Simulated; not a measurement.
# MoS2: a test of stability by relaxation

The task, for MoS2: disturb the structure and relax it again.

Computed with an electronic-structure code (DFT PBE+D3(BJ), scalar-relativistic, plane waves, PAW, unless a step's input says otherwise).

2 further runs of the same task are left out: 2 set aside as unsound or not needed.

### 1 The structure to begin with

The structure is hexagonal, space group P6_3/mmc (No. 194). Conventional cell: a = 3.149 Å, b = 3.149 Å, c = 12.091 Å, α = 90.00°, β = 90.00°, γ = 120.00°. Mo (site symmetry -6m2) has 6 S at 2.40 Å as nearest neighbours. S (site symmetry 3m) is surrounded by 3 Mo at 2.40 Å.

Structure file:

```xyz
6
Lattice="3.1494 0.0000 0.0000 -1.5747 2.7274 0.0000 0.0000 0.0000 12.0908" Properties=species:S:1:pos:R:3 pbc="T T T"
Mo    0.0000    1.8183    3.0227
Mo    1.5747    0.9091    9.0681
S     0.0000    1.8183    7.5022
S     1.5747    0.9091    1.4568
S     0.0000    1.8183   10.6339
S     1.5747    0.9091    4.5886
```

It is the result of an earlier relaxation at this level (volume 17.31 Å³/atom; gap on the mesh: 0.78 eV).

### 2 The reference cell

The reference gives a free energy of -13528.0978 eV, pressure -0.01 GPa, largest force 0.001 eV/Å and gap on the mesh 0.78 eV. It was computed beforehand with the settings of the runs below.

### 3 The disturbance

Atom 3 moved 0.45 Å. Displacements in the unstrained cell, with the mean shift removed:

| atom | ux (Å) | uy (Å) | uz (Å) |
| --- | --- | --- | --- |
| Mo1 | 0.040 | -0.063 | 0.000 |
| Mo2 | 0.040 | -0.063 | 0.000 |
| S3 | -0.201 | 0.317 | -0.001 |
| S4 | 0.040 | -0.063 | 0.000 |
| S5 | 0.040 | -0.063 | 0.000 |
| S6 | 0.040 | -0.063 | 0.000 |

### 4 Single point of the disturbed structure

Input file input.yaml:

```yaml
crystal:
  lattice:
    - [3.1493511271, 0.0, 0.0]
    - [-1.5746755636, 2.7274180815, 0.0]
    - [0.0, 0.0, 12.0907538561]
  atoms:
    - { symbol: Mo, position: [0.3344956578, 0.6434547609, 0.250015874] }
    - { symbol: Mo, position: [0.6678289911, 0.3101214276, 0.750015874] }
    - { symbol: S, position: [0.327521711, 0.7827261954, 0.6204111985] }
    - { symbol: S, position: [0.6678289911, 0.3101214276, 0.1205064425] }
    - { symbol: S, position: [0.3344956578, 0.6434547609, 0.8795253055] }
    - { symbol: S, position: [0.6678289911, 0.3101214276, 0.3795253055] }
basis:
  ecutwfc: 420
kpoints:
  mp_grid: { grid: [12, 12, 2] }
hamiltonian:
  xc: pbe
  dispersion: d3bj
scf:
  occupations: { method: gaussian, width: 0.05 }
output:
  forces: true
  stress: true
  eigenvalues: true
```

Run with:

```bash
$ dft run input.yaml --threads 1 --pin off --max-ram 2560MiB --backend cpu --events-out ev --progress --plain --runs-dir out
```

Output, shortened:

```text
Warning: RAYON_NUM_THREADS=1 ignored (pool sized by the plan → 1); use --threads N
[...]
Pseudopotentials: kind: paw
Pseudopotential: Mo, paw, valence charge 14, recommended cutoff 420 eV (normal), Mo.paw
Pseudopotential: S, paw, valence charge 6, recommended cutoff 420 eV (normal), S.paw
Functional definition: PBE
[...]
Crystal: 6 atoms, lattice volume = 103.855 Å³
Basis set: ecut = 420 eV, 2009 PW (Γ), exchange–correlation on 48×48×162 points (8 copies of the dense FFT grid, shifted against one another)
Bands: 32, of which v1, the nominal top of the filled ones, is band 26 counted from 1 (25 counted from 0)
Symmetry: 1 space group operations
Space group: P1 (ITA 1), of the structure as read, at distance tolerance 4.7e-5 Å
k-points: 148 of 288 (time reversal used)
[...]
SCF iter   1: F=—  HF=-13527.154143 eV  |F-HF|=—  |Δ(HF+E_count)|=         —  Δρ=6.23e-3  dr2=3.05e-2  ethr=1.77e-3  ⟨swp⟩=6.7  Hψ=20769  notcnv=0
[...]
SCF iter   7: F=-13527.160414 eV  HF=-13527.160414 eV  |F-HF|=6.78e-9  |Δ(HF+E_count)|=   1.39e-7  Δρ=3.47e-6  dr2=1.73e-8  ethr=1.92e-10  ⟨swp⟩=6.8  Hψ=18661  notcnv=0
[...]
SCF converged after 7 iterations
Free energy (F): -13527.160414 eV
[...]
E sigma→0 (E₀):  -13527.160414 eV
Fermi energy:    11.821316 eV
[...]
--- Forces (eV/Å), atoms counted from 1 ---
  atom   1  Mo    -0.00858470     0.02376649     0.01029430
  atom   2  Mo    -1.39737223     3.90323217     2.11053561
  atom   3  S      1.10301252    -3.96303283    -2.17400543
  atom   4  S      0.00237449    -0.01009857    -0.00169186
  atom   5  S      0.31024761     0.01086343     0.06448230
  atom   6  S     -0.00967407     0.03524093    -0.00961610
[...]
--- Stress (GPa, compression-positive) ---
        0.095169       1.598168      -1.761034
        1.598168       3.720302       9.147601
       -1.761034       9.147602       5.396815
  P = ⅓ Tr σ = 3.0708 GPa (30.708 kbar)
--- Band table (eV; the first three rows and the last of 148) ---
[...]
```

It took 33 s on 1 thread of Intel Xeon Platinum 8259CL at 2.50GHz (Skylake/Cascade Lake), shared host; peak memory 0.66 GiB.

### 5 Changing settings: ecutrho_ratio 12, lower_state_search light, spin_polarized true

Edit input.yaml of step 4 so:

```diff
@@ -14,2 +14,3 @@
   ecutwfc: 420
+  ecutrho_ratio: 12
 kpoints:
@@ -21,5 +22,8 @@
   occupations: { method: gaussian, width: 0.05 }
+  lower_state_search: light
 output:
   forces: true
+  eigenvalues: true
   stress: true
-  eigenvalues: true
+magnetization:
+  spin_polarized: true
```

Run with:

```bash
$ dft run input.yaml --threads 1 --pin off --max-ram 2560MiB --backend cpu --events-out ev --progress --plain --runs-dir out
```

Output, shortened:

```text
Warning: RAYON_NUM_THREADS=1 ignored (pool sized by the plan → 1); use --threads N
band count auto-derived: 36 (N_el = 52.0; filled up to band 26; 32 by the electrons, moments and atoms)
[...]
[... 4 set-up lines as earlier in the session ...]
[...]
Crystal: 6 atoms, lattice volume = 103.855 Å³
Basis set: ecut = 420 eV, 2009 PW (Γ), exchange–correlation on 80×80×288 points (8 copies of the dense FFT grid, shifted against one another)
Bands: 36, of which v1, the nominal top of the filled ones, is band 26 counted from 1 (25 counted from 0)
[... 2 set-up lines as earlier in the session ...]
k-points: 148 of 288 (time reversal used)
[...]
Absolute magnetization: 0.0000 μB (∫|ρ↑−ρ↓|)
Spin contamination: 0.0000 ħ² per cell (⟨S²⟩ above its minimum at these occupations)
Per-site moments (μB) at R_I (Å): [(0.0, 0.9898346336947299), (0.0, 0.8830613223501576), (0.0, 0.8830613223501576), (0.0, 0.9898346336947299), (0.0, 0.9898346336947297), (0.0, 0.9898346336947299)]
Free energy (F): -13527.160423 eV
[...]
E sigma→0 (E₀):  -13527.160423 eV
Fermi energy:    11.821274 eV
[...]
--- Forces (eV/Å), atoms counted from 1 ---
  atom   1  Mo    -0.00858619     0.02376917     0.01029786
  atom   2  Mo    -1.39737276     3.90321761     2.11049149
  atom   3  S      1.10300922    -3.96298890    -2.17393209
  atom   4  S      0.00237431    -0.01009840    -0.00168711
  atom   5  S      0.31024723     0.01086970     0.06443116
  atom   6  S     -0.00967469     0.03524113    -0.00962513
[...]
--- Stress (GPa, compression-positive) ---
        0.094853       1.598160      -1.761039
        1.598160       3.719903       9.147556
       -1.761039       9.147557       5.396898
  P = ⅓ Tr σ = 3.0706 GPa (30.706 kbar)
--- Band table (eV; the first three rows and the last of 296) ---
[...]
```

It took 78 s on 1 thread of Intel Xeon Platinum 8259CL at 2.50GHz (Skylake/Cascade Lake), shared host; peak memory 1.2 GiB.

| run | ending | energy change | pressure (GPa) | gap (eV) | force (eV/Å) | cycles | time |
| --- | --- | --- | --- | --- | --- | --- | --- |
| step 4 | converged | 0 | 3.1 | 0.65 | 4.65 | 7 | 33 s |
| variant | converged | 0.0 meV/atom | 3.1 | 0.65 | 4.65 | 13 | 78 s |


[end of part 1 of 2]
